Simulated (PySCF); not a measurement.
# Solver options tried on FrH, part 2 of 4

PySCF 2.14.0; each run moves one setting of the base script, with the edits that it forces. Earlier steps stand in the parts before.

## (5) Convergence threshold 1e-11 hartree

Variant 3 changes convergence threshold: default → 1e-11 hartree.

Input file input.py:

```python
from pyscf import gto, dft
from pyscf.geomopt.geometric_solver import optimize

mol = gto.M(
    atom='Fr 0 0 0; H 0 0 2.272',
    basis='crenbl',
    ecp={'Fr': 'crenbl'},
    charge=0,
    spin=0,
    verbose=4,
)
mf = dft.RKS(mol, xc='wb97x')
mf.conv_tol = 1e-11
mf.kernel()
g = mf.nuc_grad_method()
g.grid_response = True
mol_eq = optimize(g.as_scanner(), maxsteps=30)
print('optimised geometry (angstrom)')
print(mol_eq.tostring('raw'))
print('orbital energies (hartree):', mf.mo_energy[..., max(0, mol.nelec[1]-3):mol.nelec[0]+3].round(4))
```

Started as:

```sh
OMP_NUM_THREADS=1 python input.py
```

Standard output:

```text
[lines on the frontier levels of each cycle are left out]
[... 20 set-up lines left out, the same as in an earlier log ...]
******** <class 'pyscf.dft.rks.RKS'> ********
method = RKS
[... 7 set-up lines left out, the same as in an earlier log ...]
SCF conv_tol = 1e-11
[... 17 set-up lines left out, the same as in an earlier log ...]
Set gradient conv threshold to 3.16228e-06
[... 2 set-up lines left out, the same as in an earlier log ...]
init E= -11.7014247842907
cycle= 1 E= -19.7223952262445  delta_E= -8.02  |g|= 0.456  |ddm|= 47.3
cycle= 2 E= -19.7611771228673  delta_E= -0.0388  |g|= 0.103  |ddm|= 5.66
cycle= 3 E= -19.7644109727871  delta_E= -0.00323  |g|= 0.0395  |ddm|= 1.17
cycle= 4 E= -19.7649508869688  delta_E= -0.00054  |g|= 0.00355  |ddm|= 0.194
cycle= 5 E= -19.7649774850906  delta_E= -2.66e-05  |g|= 0.00146  |ddm|= 0.0533
cycle= 6 E= -19.7649845624115  delta_E= -7.08e-06  |g|= 0.000385  |ddm|= 0.0235
cycle= 7 E= -19.7649849752553  delta_E= -4.13e-07  |g|= 5.35e-05  |ddm|= 0.0111
cycle= 8 E= -19.7649849810774  delta_E= -5.82e-09  |g|= 1.49e-05  |ddm|= 0.00227
cycle= 9 E= -19.7649849816327  delta_E= -5.55e-10  |g|= 3.88e-06  |ddm|= 0.000272
cycle= 10 E= -19.7649849816688  delta_E= -3.61e-11  |g|= 7.53e-07  |ddm|= 5.6e-05
cycle= 11 E= -19.7649849816696  delta_E= -8.17e-13  |g|= 1.06e-07  |ddm|= 1.89e-05
Extra cycle  E= -19.7649849816696  delta_E= -7.11e-15  |g|= 3.55e-08  |ddm|= 2.59e-06
converged SCF energy = -19.7649849816696
Create scanner for <class 'pyscf.grad.rks.Gradients'>
Create scanner for <class 'pyscf.dft.rks.RKS'>
input.py

Current date and time:

#|     Arguments passed to driver run_optimizer():      |#
logIni                    <dir>
maxiter                   30
----------------------------------------------------------
Custom engine selected.
Bonds will be generated from interatomic distances less than 1.20 times sum of covalent radii
6 internal coordinates being used (instead of 6 Cartesians)
Internal coordinate system (atoms numbered from 1):
Distance 1-2
Translation-X 1-2
Translation-Y 1-2
Translation-Z 1-2
Rotation-A 1-2
Rotation-B 1-2
Rotation-C 1-2
> ===== Optimization Info: ====
> Job type: Energy minimization
> Maximum number of optimization cycles: 30
> Initial / maximum trust radius (Angstrom): 0.100 / 0.300
> Convergence Criteria:
> Will converge when all 5 criteria are reached:
>  |Delta-E| < 1.00e-06
>  RMS-Grad  < 3.00e-04
>  Max-Grad  < 4.50e-04
>  RMS-Disp  < 1.20e-03
>  Max-Disp  < 1.80e-03
> === End Optimization Info ===

Geometry optimization cycle 1
Cartesian coordinates (Angstrom)
 Atom        New coordinates             dX        dY        dZ
  Fr   0.000000   0.000000   0.000000    0.000000  0.000000  0.000000
   H   0.000000   0.000000   2.272000    0.000000  0.000000  0.000000

WARN: Mole.unit (angstrom) is changed to Bohr

New geometry
   1 Fr     0.000000000000   0.000000000000   0.000000000000 AA    0.000000000000   0.000000000000   0.000000000000 Bohr
   2 H      0.000000000000   0.000000000000   2.272000000000 AA    0.000000000000   0.000000000000   4.293457755012 Bohr

******** <class 'pyscf.scf.hf.RKS_Scanner'> ********
method = RKS_Scanner
initial guess = minao
damping factor = 0
level_shift factor = 0
DIIS = <class 'pyscf.scf.diis.CDIIS'>
diis_start_cycle = 1
diis_space = 8
diis_damp = 0
SCF conv_tol = 1e-11
SCF conv_tol_grad = None
SCF max_cycles = 50
direct_scf = True
direct_scf_tol = 1e-13
XC library pyscf.dft.libxc version 7.0.0
    S. Lehtola, C. Steigemann, M. J.T. Oliveira, and M. A.L. Marques.,  SoftwareX 7, 1–5 (2018)
XC functionals = wb97x
    J.-D. Chai and M. Head-Gordon.,  J. Chem. Phys. 128, 084106 (2008)
radial grids:
    Treutler-Ahlrichs [JCP 102, 346 (1995); DOI:10.1063/1.469408] (M4) radial grids

becke partition: Becke, JCP 88, 2547 (1988); DOI:10.1063/1.454033
pruning grids: <function nwchem_prune>
grids dens level: 3
symmetrized grids: False
atomic radii adjust function: <function treutler_atomic_radii_adjust>
small_rho_cutoff = 0
Set gradient conv threshold to 3.16228e-06
tot grids = 36048
init E= -19.7649849816696
cycle= 1 E= -19.7649849816696  delta_E= 1.07e-14  |g|= 1.48e-08  |ddm|= 8.55e-07
Extra cycle  E= -19.7649849816696  delta_E= -3.91e-14  |g|= 6.5e-09  |ddm|= 2.82e-07
converged SCF energy = -19.7649849816696

******** <class 'pyscf.grad.rhf.Gradients_Scanner'> for <class 'pyscf.scf.hf.RKS_Scanner'> ********
unit = Eh/Bohr
grid_response = True
--------------- RKS_Scanner gradients ---------------
         x                y                z
0 Fr     0.0000000000    -0.0000000000     0.0297307376
1 H    -0.0000000000     0.0000000000    -0.0297307376
----------------------------------------------
cycle 1: E = -19.7649849817  dE = -19.765  norm(grad) = 0.0420456
Step    0 : Gradient = 2.973e-02/2.973e-02 (rms/max) Energy = -19.7649849817
Hessian Eigenvalues: 3.61484e-02 5.00000e-02 5.00000e-02 ... 5.00000e-02 5.00000e-02 5.00000e-02

Geometry optimization cycle 2
Cartesian coordinates (Angstrom)
 Atom        New coordinates             dX        dY        dZ
  Fr  -0.000000   0.000000  -0.100000   -0.000000  0.000000 -0.100000
   H   0.000000  -0.000000   2.372000    0.000000 -0.000000  0.100000
New geometry
   1 Fr    -0.000000000000   0.000000000000  -0.100000000003 AA   -0.000000000000   0.000000000000  -0.188972612463 Bohr
   2 H      0.000000000000  -0.000000000000   2.372000000003 AA    0.000000000000  -0.000000000000   4.482430367474 Bohr

******** <class 'pyscf.scf.hf.RKS_Scanner'> ********
method = RKS_Scanner
initial guess = minao
damping factor = 0
level_shift factor = 0
DIIS = <class 'pyscf.scf.diis.CDIIS'>
diis_start_cycle = 1
diis_space = 8
diis_damp = 0
SCF conv_tol = 1e-11
SCF conv_tol_grad = None
SCF max_cycles = 50
direct_scf = True
direct_scf_tol = 1e-13
XC library pyscf.dft.libxc version 7.0.0
    S. Lehtola, C. Steigemann, M. J.T. Oliveira, and M. A.L. Marques.,  SoftwareX 7, 1–5 (2018)
XC functionals = wb97x
    J.-D. Chai and M. Head-Gordon.,  J. Chem. Phys. 128, 084106 (2008)
radial grids:
    Treutler-Ahlrichs [JCP 102, 346 (1995); DOI:10.1063/1.469408] (M4) radial grids

becke partition: Becke, JCP 88, 2547 (1988); DOI:10.1063/1.454033
pruning grids: <function nwchem_prune>
grids dens level: 3
symmetrized grids: False
atomic radii adjust function: <function treutler_atomic_radii_adjust>
small_rho_cutoff = 0
Set gradient conv threshold to 3.16228e-06
tot grids = 36048
init E= -19.7731200448712
cycle= 1 E= -19.7719005977913  delta_E= 0.00122  |g|= 0.011  |ddm|= 0.373
cycle= 2 E= -19.7719823729473  delta_E= -8.18e-05  |g|= 0.00341  |ddm|= 0.123
cycle= 3 E= -19.771993616183  delta_E= -1.12e-05  |g|= 0.00135  |ddm|= 0.0386
cycle= 4 E= -19.7719973505013  delta_E= -3.73e-06  |g|= 0.000455  |ddm|= 0.0126
cycle= 5 E= -19.7719976880691  delta_E= -3.38e-07  |g|= 0.000111  |ddm|= 0.0033
cycle= 6 E= -19.7719977163271  delta_E= -2.83e-08  |g|= 2.04e-05  |ddm|= 0.00147
cycle= 7 E= -19.7719977175005  delta_E= -1.17e-09  |g|= 5.67e-06  |ddm|= 0.00028
cycle= 8 E= -19.7719977175944  delta_E= -9.39e-11  |g|= 1.24e-06  |ddm|= 9.44e-05
cycle= 9 E= -19.7719977175984  delta_E= -4.05e-12  |g|= 2.26e-07  |ddm|= 3.3e-05
Extra cycle  E= -19.7719977175986  delta_E= -1.63e-13  |g|= 9.73e-08  |ddm|= 5.48e-06
converged SCF energy = -19.7719977175986

******** <class 'pyscf.grad.rhf.Gradients_Scanner'> for <class 'pyscf.scf.hf.RKS_Scanner'> ********
unit = Eh/Bohr
grid_response = True
--------------- RKS_Scanner gradients ---------------
         x                y                z
0 Fr    -0.0000000000    -0.0000000000     0.0088937933
1 H     0.0000000000     0.0000000000    -0.0088937933
----------------------------------------------
cycle 2: E = -19.7719977176  dE = -0.00701274  norm(grad) = 0.0125777
Step    1 : Displace = 1.000e-01/1.000e-01 (rms/max) Trust = 1.000e-01 (=) Grad = 8.894e-03/8.894e-03 (rms/max) E (change) = -19.7719977176 (-7.013e-03) Quality = 0.810
Hessian Eigenvalues: 5.00000e-02 5.00000e-02 5.00000e-02 ... 5.00000e-02 5.00000e-02 5.51322e-02

Geometry optimization cycle 3
Cartesian coordinates (Angstrom)
 Atom        New coordinates             dX        dY        dZ
  Fr   0.000000   0.000000  -0.142683    0.000000  0.000000 -0.042683
   H  -0.000000  -0.000000   2.414683   -0.000000 -0.000000  0.042683
New geometry
   1 Fr     0.000000000000   0.000000000000  -0.142682809860 AA    0.000000000000   0.000000000000  -0.269631433319 Bohr
   2 H     -0.000000000000  -0.000000000000   2.414682809860 AA   -0.000000000000  -0.000000000000   4.563089188330 Bohr

******** <class 'pyscf.scf.hf.RKS_Scanner'> ********
method = RKS_Scanner
initial guess = minao
damping factor = 0
level_shift factor = 0
DIIS = <class 'pyscf.scf.diis.CDIIS'>
diis_start_cycle = 1
diis_space = 8
diis_damp = 0
SCF conv_tol = 1e-11
SCF conv_tol_grad = None
SCF max_cycles = 50
direct_scf = True
direct_scf_tol = 1e-13
XC library pyscf.dft.libxc version 7.0.0
    S. Lehtola, C. Steigemann, M. J.T. Oliveira, and M. A.L. Marques.,  SoftwareX 7, 1–5 (2018)
XC functionals = wb97x
    J.-D. Chai and M. Head-Gordon.,  J. Chem. Phys. 128, 084106 (2008)
radial grids:
    Treutler-Ahlrichs [JCP 102, 346 (1995); DOI:10.1063/1.469408] (M4) radial grids

becke partition: Becke, JCP 88, 2547 (1988); DOI:10.1063/1.454033
pruning grids: <function nwchem_prune>
grids dens level: 3
symmetrized grids: False
atomic radii adjust function: <function treutler_atomic_radii_adjust>
small_rho_cutoff = 0
Set gradient conv threshold to 3.16228e-06
tot grids = 36048
init E= -19.771761305484
cycle= 1 E= -19.7729433186805  delta_E= -0.00118  |g|= 0.00441  |ddm|= 0.136
cycle= 2 E= -19.7729563160926  delta_E= -1.3e-05  |g|= 0.00175  |ddm|= 0.0382
cycle= 3 E= -19.7729583022567  delta_E= -1.99e-06  |g|= 0.00059  |ddm|= 0.0112
cycle= 4 E= -19.7729589722738  delta_E= -6.7e-07  |g|= 0.000187  |ddm|= 0.00655
cycle= 5 E= -19.7729590488191  delta_E= -7.65e-08  |g|= 3.56e-05  |ddm|= 0.00192
cycle= 6 E= -19.7729590519354  delta_E= -3.12e-09  |g|= 7.45e-06  |ddm|= 0.000443
cycle= 7 E= -19.7729590521046  delta_E= -1.69e-10  |g|= 1.78e-06  |ddm|= 0.000125
cycle= 8 E= -19.7729590521148  delta_E= -1.02e-11  |g|= 2.76e-07  |ddm|= 4.12e-05
cycle= 9 E= -19.7729590521151  delta_E= -2.49e-13  |g|= 3.02e-08  |ddm|= 7.27e-06
Extra cycle  E= -19.772959052115  delta_E= 5.68e-14  |g|= 1.04e-08  |ddm|= 6.26e-07
converged SCF energy = -19.772959052115

******** <class 'pyscf.grad.rhf.Gradients_Scanner'> for <class 'pyscf.scf.hf.RKS_Scanner'> ********
unit = Eh/Bohr
grid_response = True
--------------- RKS_Scanner gradients ---------------
         x                y                z
0 Fr    -0.0000000000    -0.0000000000     0.0031169340
1 H     0.0000000000     0.0000000000    -0.0031169340
----------------------------------------------
cycle 3: E = -19.7729590521  dE = -0.000961335  norm(grad) = 0.00440801
Step    2 : Displace = 4.268e-02/4.268e-02 (rms/max) Trust = 1.414e-01 (+) Grad = 3.117e-03/3.117e-03 (rms/max) E (change) = -19.7729590521 (-9.613e-04) Quality = 1.340
Hessian Eigenvalues: 3.58105e-02 5.00000e-02 5.00000e-02 ... 5.00000e-02 5.00000e-02 5.00000e-02

Geometry optimization cycle 4
Cartesian coordinates (Angstrom)
 Atom        New coordinates             dX        dY        dZ
  Fr   0.000000   0.000000  -0.165713    0.000000  0.000000 -0.023030
   H  -0.000000  -0.000000   2.437713   -0.000000 -0.000000  0.023030
New geometry
   1 Fr     0.000000000000   0.000000000000  -0.165712537880 AA    0.000000000000   0.000000000000  -0.313151312000 Bohr
   2 H     -0.000000000000  -0.000000000000   2.437712537880 AA   -0.000000000000  -0.000000000000   4.606609067011 Bohr

******** <class 'pyscf.scf.hf.RKS_Scanner'> ********
method = RKS_Scanner
initial guess = minao
damping factor = 0
level_shift factor = 0
DIIS = <class 'pyscf.scf.diis.CDIIS'>
diis_start_cycle = 1
diis_space = 8
diis_damp = 0
SCF conv_tol = 1e-11
SCF conv_tol_grad = None
SCF max_cycles = 50
direct_scf = True
direct_scf_tol = 1e-13
XC library pyscf.dft.libxc version 7.0.0
    S. Lehtola, C. Steigemann, M. J.T. Oliveira, and M. A.L. Marques.,  SoftwareX 7, 1–5 (2018)
XC functionals = wb97x
    J.-D. Chai and M. Head-Gordon.,  J. Chem. Phys. 128, 084106 (2008)
radial grids:
    Treutler-Ahlrichs [JCP 102, 346 (1995); DOI:10.1063/1.469408] (M4) radial grids

becke partition: Becke, JCP 88, 2547 (1988); DOI:10.1063/1.454033
pruning grids: <function nwchem_prune>
grids dens level: 3
symmetrized grids: False
atomic radii adjust function: <function treutler_atomic_radii_adjust>
small_rho_cutoff = 0
Set gradient conv threshold to 3.16228e-06
tot grids = 36048
init E= -19.7721853584814
cycle= 1 E= -19.7730884672276  delta_E= -0.000903  |g|= 0.0024  |ddm|= 0.0703
cycle= 2 E= -19.7730922767248  delta_E= -3.81e-06  |g|= 0.00102  |ddm|= 0.0194
cycle= 3 E= -19.7730928696306  delta_E= -5.93e-07  |g|= 0.000314  |ddm|= 0.0056
cycle= 4 E= -19.7730930620808  delta_E= -1.92e-07  |g|= 9.46e-05  |ddm|= 0.00407
cycle= 5 E= -19.7730930826455  delta_E= -2.06e-08  |g|= 1.75e-05  |ddm|= 0.00113
cycle= 6 E= -19.7730930834045  delta_E= -7.59e-10  |g|= 3.91e-06  |ddm|= 0.000206
cycle= 7 E= -19.7730930834518  delta_E= -4.72e-11  |g|= 8.93e-07  |ddm|= 7.3e-05
cycle= 8 E= -19.7730930834543  delta_E= -2.56e-12  |g|= 1.85e-07  |ddm|= 2.05e-05
Extra cycle  E= -19.7730930834543  delta_E= 4.62e-14  |g|= 8.25e-08  |ddm|= 2.27e-06
converged SCF energy = -19.7730930834543

******** <class 'pyscf.grad.rhf.Gradients_Scanner'> for <class 'pyscf.scf.hf.RKS_Scanner'> ********
unit = Eh/Bohr
grid_response = True
--------------- RKS_Scanner gradients ---------------
         x                y                z
0 Fr    -0.0000000000     0.0000000000     0.0002303730
1 H     0.0000000000    -0.0000000000    -0.0002303730
----------------------------------------------
cycle 4: E = -19.7730930835  dE = -0.000134031  norm(grad) = 0.000325797
Step    3 : Displace = 2.303e-02/2.303e-02 (rms/max) Trust = 2.000e-01 (+) Grad = 2.304e-04/2.304e-04 (rms/max) E (change) = -19.7730930835 (-1.340e-04) Quality = 0.988
Hessian Eigenvalues: 3.31637e-02 5.00000e-02 5.00000e-02 ... 5.00000e-02 5.00000e-02 5.00000e-02

Geometry optimization cycle 5
Cartesian coordinates (Angstrom)
 Atom        New coordinates             dX        dY        dZ
  Fr   0.000000   0.000000  -0.167551    0.000000 -0.000000 -0.001838
   H  -0.000000  -0.000000   2.439551   -0.000000  0.000000  0.001838
New geometry
   1 Fr     0.000000000000   0.000000000000  -0.167550513459 AA    0.000000000000   0.000000000000  -0.316624582468 Bohr
   2 H     -0.000000000000  -0.000000000000   2.439550513460 AA   -0.000000000000  -0.000000000000   4.610082337481 Bohr

******** <class 'pyscf.scf.hf.RKS_Scanner'> ********
method = RKS_Scanner
initial guess = minao
damping factor = 0
level_shift factor = 0
DIIS = <class 'pyscf.scf.diis.CDIIS'>
diis_start_cycle = 1
diis_space = 8
diis_damp = 0
SCF conv_tol = 1e-11
SCF conv_tol_grad = None
SCF max_cycles = 50
direct_scf = True
direct_scf_tol = 1e-13
XC library pyscf.dft.libxc version 7.0.0
    S. Lehtola, C. Steigemann, M. J.T. Oliveira, and M. A.L. Marques.,  SoftwareX 7, 1–5 (2018)
XC functionals = wb97x
    J.-D. Chai and M. Head-Gordon.,  J. Chem. Phys. 128, 084106 (2008)
radial grids:
    Treutler-Ahlrichs [JCP 102, 346 (1995); DOI:10.1063/1.469408] (M4) radial grids

becke partition: Becke, JCP 88, 2547 (1988); DOI:10.1063/1.454033
pruning grids: <function nwchem_prune>
grids dens level: 3
symmetrized grids: False
atomic radii adjust function: <function treutler_atomic_radii_adjust>
small_rho_cutoff = 0
Set gradient conv threshold to 3.16228e-06
tot grids = 36048
init E= -19.7730085112841
cycle= 1 E= -19.7730935117066  delta_E= -8.5e-05  |g|= 0.000193  |ddm|= 0.00553
cycle= 2 E= -19.7730935361137  delta_E= -2.44e-08  |g|= 8.37e-05  |ddm|= 0.00154
cycle= 3 E= -19.7730935399603  delta_E= -3.85e-09  |g|= 2.5e-05  |ddm|= 0.000436
cycle= 4 E= -19.7730935411838  delta_E= -1.22e-09  |g|= 7.34e-06  |ddm|= 0.000341
cycle= 5 E= -19.7730935413098  delta_E= -1.26e-10  |g|= 1.36e-06  |ddm|= 9.16e-05
cycle= 6 E= -19.7730935413145  delta_E= -4.69e-12  |g|= 3.1e-07  |ddm|= 1.6e-05
Extra cycle  E= -19.7730935413148  delta_E= -2.45e-13  |g|= 1.53e-07  |ddm|= 3.94e-06
converged SCF energy = -19.7730935413148

******** <class 'pyscf.grad.rhf.Gradients_Scanner'> for <class 'pyscf.scf.hf.RKS_Scanner'> ********
unit = Eh/Bohr
grid_response = True
--------------- RKS_Scanner gradients ---------------
         x                y                z
0 Fr    -0.0000000000    -0.0000000000    -0.0000124117
1 H     0.0000000000     0.0000000000     0.0000124117
----------------------------------------------
cycle 5: E = -19.7730935413  dE = -4.57861e-07  norm(grad) = 1.75528e-05
Step    4 : Displace = 1.838e-03/1.838e-03 (rms/max) Trust = 2.828e-01 (+) Grad = 1.241e-05/1.241e-05 (rms/max) E (change) = -19.7730935413 (-4.579e-07) Quality = 0.572
Hessian Eigenvalues: 3.49504e-02 5.00000e-02 5.00000e-02 ... 5.00000e-02 5.00000e-02 5.00000e-02

Geometry optimization cycle 6
Cartesian coordinates (Angstrom)
 Atom        New coordinates             dX        dY        dZ
  Fr   0.000000   0.000000  -0.167457    0.000000  0.000000  0.000094
   H  -0.000000  -0.000000   2.439457   -0.000000 -0.000000 -0.000094
New geometry
   1 Fr     0.000000000000   0.000000000000  -0.167456552242 AA    0.000000000000   0.000000000000  -0.316447021501 Bohr
   2 H     -0.000000000000  -0.000000000000   2.439456552243 AA   -0.000000000000  -0.000000000000   4.609904776514 Bohr

******** <class 'pyscf.scf.hf.RKS_Scanner'> ********
method = RKS_Scanner
initial guess = minao
damping factor = 0
level_shift factor = 0
DIIS = <class 'pyscf.scf.diis.CDIIS'>
diis_start_cycle = 1
diis_space = 8
diis_damp = 0
SCF conv_tol = 1e-11
SCF conv_tol_grad = None
SCF max_cycles = 50
direct_scf = True
direct_scf_tol = 1e-13
XC library pyscf.dft.libxc version 7.0.0
    S. Lehtola, C. Steigemann, M. J.T. Oliveira, and M. A.L. Marques.,  SoftwareX 7, 1–5 (2018)
XC functionals = wb97x
    J.-D. Chai and M. Head-Gordon.,  J. Chem. Phys. 128, 084106 (2008)
radial grids:
    Treutler-Ahlrichs [JCP 102, 346 (1995); DOI:10.1063/1.469408] (M4) radial grids

becke partition: Becke, JCP 88, 2547 (1988); DOI:10.1063/1.454033
pruning grids: <function nwchem_prune>
grids dens level: 3
symmetrized grids: False
atomic radii adjust function: <function treutler_atomic_radii_adjust>
small_rho_cutoff = 0
Set gradient conv threshold to 3.16228e-06
tot grids = 36048
init E= -19.7730979515987
cycle= 1 E= -19.7730935528184  delta_E= 4.4e-06  |g|= 9.87e-06  |ddm|= 0.000284
cycle= 2 E= -19.773093552882  delta_E= -6.36e-11  |g|= 4.28e-06  |ddm|= 7.86e-05
cycle= 3 E= -19.7730935528919  delta_E= -9.84e-12  |g|= 1.27e-06  |ddm|= 2.24e-05
Extra cycle  E= -19.7730935528945  delta_E= -2.66e-12  |g|= 5.84e-07  |ddm|= 1.3e-05
converged SCF energy = -19.7730935528945

******** <class 'pyscf.grad.rhf.Gradients_Scanner'> for <class 'pyscf.scf.hf.RKS_Scanner'> ********
unit = Eh/Bohr
grid_response = True
--------------- RKS_Scanner gradients ---------------
         x                y                z
0 Fr    -0.0000000000    -0.0000000000     0.0000000946
1 H     0.0000000000     0.0000000000    -0.0000000946
----------------------------------------------
cycle 6: E = -19.7730935529  dE = -1.15797e-08  norm(grad) = 1.33717e-07
Step    5 : Displace = 9.396e-05/9.396e-05 (rms/max) Trust = 2.828e-01 (=) Grad = 9.455e-08/9.455e-08 (rms/max) E (change) = -19.7730935529 (-1.158e-08) Quality = 5.254
Hessian Eigenvalues: 3.49504e-02 5.00000e-02 5.00000e-02 ... 5.00000e-02 5.00000e-02 5.00000e-02
Converged! =D

    #| If this code has benefited your research, please support us by citing: |#
    #| Wang, L.-P.; Song, C.C. (2016) "Geometry optimization made simple with |#
    #| translation and rotation coordinates", J. Chem, Phys. 144, 214108.     |#
    #|                                     |#
optimised geometry (angstrom)
Fr          0.00000000        0.00000000       -0.16745655
H          -0.00000000       -0.00000000        2.43945655
orbital energies (hartree): [-0.5816 -0.5815 -0.2254  0.02    0.0458  0.0458]
```

It took 9.6 s on 1 thread of Intel Xeon Platinum 8488C, shared host.


Relaxation path:

```csv
step,energy from step 1 (hartree)
1,0.000000
2,-0.007013
3,-0.007974
4,-0.008108
5,-0.008109
6,-0.008109
```

The bond:

```csv
bond,before (Å),after (Å),change (Å)
Fr1–H2,2.272,2.607,+0.335
```

[end of part 2 of 4]
